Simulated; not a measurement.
# Ge: stress in a strained cell, part 2 of 2

Ge is deformed so: equal xy, yz and zx engineering shear strains of +2 %. What stress and forces result, by LAPW, PAW and all-electron datasets made for the crystal?

DFT PBEsol; a Materials Project cell. «Crystal datasets» are all-electron PAW datasets made for this crystal. Earlier steps stand in the parts before.

## 5. Datasets made for this crystal

File input.yaml:

```yaml
crystal:
  lattice:
    - [3.9975858431, 0.0399758584, 0.0399758584]
    - [-1.9641728126, 3.4420229648, 0.0146321797]
    - [0.0659937795, 0.0659937795, 6.59937795]
  atoms:
    - { symbol: Ge, position: [0.6666666667, 0.3333333333, 0.06290125] }
    - { symbol: Ge, position: [0.3333333333, 0.6666666667, 0.56290125] }
    - { symbol: Ge, position: [0.6666666667, 0.3333333333, 0.43709875] }
    - { symbol: Ge, position: [0.3333333333, 0.6666666667, 0.93709875] }
kpoints:
  mp_grid: { grid: [11, 11, 6] }
scf:
  occupations: { method: fermi_dirac, width: 0.05 }
hamiltonian:
  xc: pbesol
  pseudopotentials: { kind: all_electron, datasets: crystal }
output:
  forces: true
  stress: true
  eigenvalues: true
  efg: { contact_densities: true }
```

On the command line:

```bash
$ dft run input.yaml --threads 1 --pin off --max-ram 6144MiB --backend cpu --events-out ev --progress --plain --runs-dir out
```

The log of the run:

```text
hamiltonian.pseudopotentials.datasets: crystal makes datasets for this crystal and solves the spheres of its atoms anew in each pass: cutoff 160.0 eV, the density's 960.0 eV; for an error of 0.50 meV an atom under PBE, 2.0 meV for the cell; an energy difference from a run of another recipe may be off by several times the error for the cell, under r2SCAN by more, where some 0.1 meV an atom stays at smaller errors; Ge in spheres of 1.212 Å, 4 of its electrons in bands, 10 on its site; only band paths and densities of states list, in semicore columns, the levels of the semicore shells that are solved separately: 3d of Ge
band count auto-derived: 14 (N_el = 16.0; filled up to band 8; 12 by the electrons, moments and atoms)
Engine: dft
Pseudopotentials: kind: all_electron
Pseudopotential: Ge, paw, valence charge 14, recommended cutoff 160 eV (normal), Koelling and Harmon's equation, gaussian nucleus
Functional definition: PBEsol
  exchange = pbesol_x
  correlation = pbesol_c
Crystal: 4 atoms, lattice volume = 91.306 Å³
Basis set: ecut = 160 eV, 397 PW (Γ), exchange–correlation on 48×48×72 points (8 copies of the dense FFT grid, shifted against one another)
Bands: 14, of which v1, the nominal top of the filled ones, is band 8 counted from 1 (7 counted from 0)
Symmetry: 2 space group operations
Space group: P-1 (ITA 2), of the structure as read, at distance tolerance 4.5e-5 Å
k-points: 364 of 726
Non-local potential: Ge, projectors of the file, l = 0: 1, l = 1: 1
PAW form: soft (Blöchl's): semilocal exchange-correlation on the pseudo side does not see the compensation charge
PAW one-centre angular grid: Ge, 110 points (default); XC on its mesh's 1869 points in the sphere
Initial density: superposition of atomic densities (neutral atoms: chi_scale 0, normalization atom)
Initial wavefunctions: pseudopotential atomic-orbital guess
Functional: x = pbesol(κ = 0.804, μ = 0.12345679012345678), c = pbesol(β = 0.046)
iter 1 solved again at ethr=6.84e-3 eV; its pass at ethr=1.00e-1 eV (dr2=1.09e0 eV) is discarded
SCF iter   1: F=—  HF=-228299.467484 eV  |F-HF|=—  |Δ(HF+E_count)|=         —  Δρ=3.31e-2  dr2=9.32e-1  ethr=6.84e-3  ⟨swp⟩=3.1  Hψ=35884  notcnv=0
preconditioner: auto → Kerker (q_TF=auto, 2.041 Å⁻¹)  [metal: Δε(μ)=0.093 eV  Ē_g=9.017 eV  σ=0.050 eV  W_gap=0.41  n_scr=14 (ndim 8)  ℏωp=15.5 eV  f_vac=0.000  D(μ)=0.12/eV (n_scr^D=0)]
SCF iter   2: F=—  HF=-228299.365139 eV  |F-HF|=—  |Δ(HF+E_count)|=   1.02e-1  Δρ=2.01e-2  dr2=3.84e-1  ethr=5.83e-3  ⟨swp⟩=2.0  Hψ=10194  notcnv=0  defer=2
preconditioner: auto → none  [insulator: Δε(μ)=0.118 eV  Ē_g=8.984 eV  σ=0.050 eV  W_gap=0.51  n_scr=14 (ndim 8)  ℏωp=15.5 eV  f_vac=0.000  D(μ)=0.12/eV (n_scr^D=0)  ε∞_Penn≈4.0]
iter 3 solved again at ethr=1.75e-5 eV; its pass at ethr=2.40e-3 eV (dr2=2.80e-3 eV) is discarded
SCF iter   3: F=—  HF=-228299.274047 eV  |F-HF|=—  |Δ(HF+E_count)|=   9.11e-2  Δρ=1.95e-3  dr2=2.98e-3  ethr=1.75e-5  ⟨swp⟩=3.5  Hψ=25496  notcnv=0  defer=29
SCF iter   4: F=—  HF=-228299.275051 eV  |F-HF|=—  |Δ(HF+E_count)|=   1.00e-3  Δρ=5.05e-4  dr2=2.05e-4  ethr=1.75e-5  ⟨swp⟩=2.3  Hψ=8502  notcnv=0  defer=13
SCF iter   5: F=—  HF=-228299.275240 eV  |F-HF|=—  |Δ(HF+E_count)|=   1.89e-4  Δρ=1.16e-4  dr2=1.12e-5  ethr=1.28e-6  ⟨swp⟩=3.0  Hψ=12373  notcnv=0  defer=8
SCF iter   6: F=—  HF=-228299.275241 eV  |F-HF|=—  |Δ(HF+E_count)|=   8.19e-7  Δρ=1.36e-5  dr2=2.04e-7  ethr=7.02e-8  ⟨swp⟩=3.0  Hψ=9147  notcnv=0  defer=8
SCF iter   7: F=—  HF=-228299.275241 eV  |F-HF|=—  |Δ(HF+E_count)|=   1.88e-7  Δρ=5.62e-6  dr2=1.04e-7  ethr=1.27e-9  ⟨swp⟩=3.2  Hψ=10451  notcnv=0  defer=7
SCF iter   8: F=-228299.275241 eV  HF=-228299.275241 eV  |F-HF|=2.05e-8  |Δ(HF+E_count)|=   1.18e-8  Δρ=2.91e-6  dr2=2.44e-8  ethr=6.50e-10  ⟨swp⟩=3.0  Hψ=9388  notcnv=0  defer=7
SCF 1 converged in 8 iterations: F = -228299.275233 eV  dr2 = 2.44e-8
  Residual-converged pass: ⟨swp⟩=3.2  Hψ=9755  notcnv=0  max |occ|·‖R‖ = 6.7e-6 eV (tolerance 6.7e-6 eV)  dr2=2.53e-8  dr2_onsite=6.59e-9  max |Δocc| = 1.1e-8
SCF converged after 8 iterations
Free energy (F): -228299.275233 eV
Harris-Foulkes:  -228299.275233 eV  (|F-HF|=2.05e-8)
Internal energy: -228299.273882 eV  (E = F + TS)
E sigma→0 (E₀):  -228299.274558 eV
Entropy (-TS):   -0.001351 eV (-0.338 meV/atom)
Past the cutoff: the bands carry plane waves up to 1.75 times it, of which those up to 1.5 times it add -0.000157 eV an atom, each by itself; the spheres take 0.000116 eV an atom off the energy for waves past 1.75 times it
By the cutoff:   a pressure is off by up to 0.005 GPa (1.2 times the spheres' own share and the shells' term, over an atom's volume, and 0.004 GPa: a bound that held against runs at twice the plane waves)
Past the cutoffs: a stress includes 0.0008 GPa for waves and charges beyond them, in addition to the slope of what the spheres take
In the spheres:  the bands' charges fall short by 1.0e-6 e at most (sound up to 1e-3), those of shells solved beside the bands by 3.8e-7 e (sound up to 5e-4)
Fermi energy:    9.803776 eV
--- Per-component energies (eV) ---
  The terms above E_closure are by the made datasets' own strengths, without shells solved beside the bands.
--- Forces (eV/Å), atoms counted from 1 ---
  atom   1  Ge     0.03518022    -0.10835226     0.00233027
  atom   2  Ge    -0.24314690    -0.09872801     0.01159358
  atom   3  Ge     0.24314690     0.09872801    -0.01159358
  atom   4  Ge    -0.03518022     0.10835226    -0.00233027
  max |Σ_I F_I| component: 1.39e-17 eV/Å
--- Stress (GPa, compression-positive) ---
        0.075626      -1.355353      -0.961754
       -1.355353       0.063507      -0.960784
       -0.961754      -0.960784      -0.104340
  P = ⅓ Tr σ = 0.0116 GPa (0.116 kbar)
  It holds what live shells' own plane waves past their cutoff add
--- PAW observables at the nuclei: V_zz in 10²¹ V/m², potentials from the cell's mean, atoms counted from 1 ---
  atom   1  Ge V_zz =    -0.896238   η = 0.8767   by run symmetry: allowed
            electrostatic potential = -4319.581393 V   contact ρ = 209917.205214 e/Å³
  atom   2  Ge V_zz =    -1.566520   η = 0.8050   by run symmetry: allowed
            electrostatic potential = -4319.580724 V   contact ρ = 209917.202822 e/Å³
  atom   3  Ge V_zz =    -1.566520   η = 0.8050   by run symmetry: allowed
            electrostatic potential = -4319.580724 V   contact ρ = 209917.202822 e/Å³
  atom   4  Ge V_zz =    -0.896238   η = 0.8767   by run symmetry: allowed
            electrostatic potential = -4319.581393 V   contact ρ = 209917.205214 e/Å³
--- Band table (eV; the first three rows and the last of 364) ---
  k-point 0: bands = ["-3.0121", "-0.9646", "2.1506", "8.2616", "8.3383", "9.6036", "9.6358", "9.7250", "9.8989", "9.9418", "11.9434", "12.1187"]
  k-point 1: bands = ["-2.9284", "-1.2311", "2.5863", "8.0703", "8.3381", "8.4143", "9.6915", "9.7280", "9.7687", "10.9043", "12.1159", "12.2969"]
  k-point 2: bands = ["-2.6805", "-1.7637", "3.6216", "6.4714", "8.5449", "8.6226", "9.3069", "9.3836", "9.9947", "10.8966", "12.5107", "12.7113"]
  k-point 363: bands = ["-1.2655", "0.2773", "1.4156", "3.3719", "5.4066", "6.5407", "7.4581", "7.8921", "10.9512", "11.4857", "13.0817", "13.1770"]
```

It took 51 s on 1 thread of Intel Xeon Platinum 8259CL at 2.50GHz (Skylake/Cascade Lake), shared host; peak memory 0.95 GiB.


## 6. Side by side

Stress (GPa, compression positive):

```
          method    xx    yy     zz     yz     xz     xy
            LAPW  0.08  0.07  -0.10  -0.96  -0.96  -1.36
             PAW  0.08  0.07  -0.10  -0.96  -0.96  -1.36
crystal datasets  0.08  0.06  -0.10  -0.96  -0.96  -1.36
```

Forces (eV/Å):

```
atom  LAPW x  LAPW y  LAPW z   PAW x   PAW y   PAW z  crystal datasets x  crystal datasets y  crystal datasets z
 Ge1   0.035  -0.108   0.002   0.035  -0.109   0.003               0.035              -0.108               0.002
 Ge2  -0.243  -0.099   0.012  -0.244  -0.099   0.012              -0.243              -0.099               0.012
 Ge3   0.243   0.099  -0.012   0.244   0.099  -0.012               0.243               0.099              -0.012
 Ge4  -0.035   0.108  -0.002  -0.035   0.109  -0.003              -0.035               0.108              -0.002
```

| method | pressure (GPa) | largest force (eV/Å) | Vzz Ge1 (10²¹ V/m²) | Vzz Ge2 (10²¹ V/m²) | SCF cycles, all passes |
| --- | --- | --- | --- | --- | --- |
| LAPW | 0.01 | 0.263 | – | – | 11 |
| PAW | 0.02 | 0.263 | -0.90 | -1.57 | 7 |
| crystal datasets | 0.01 | 0.263 | -0.90 | -1.57 | 8 |

## 7. What came out

This closing draws on all 2 parts.

| quantity | value |
| --- | --- |
| pressure | LAPW 0.01, PAW 0.02, crystal datasets 0.01 GPa |
| largest shear or deviatoric stress (LAPW) | 1.36 GPa |

What this shows: The largest part of the stress beyond the pressure is 1.36 GPa in size, in the xy component; the atoms are carried along and not relaxed. No run of the undeformed cell stands beside it, so the pressure holds what the given cell had before the change. PAW: stress within 0.01 GPa of LAPW, forces within 1 meV/Å. Crystal datasets: stress within 0.01 GPa of LAPW, forces within 1 meV/Å.
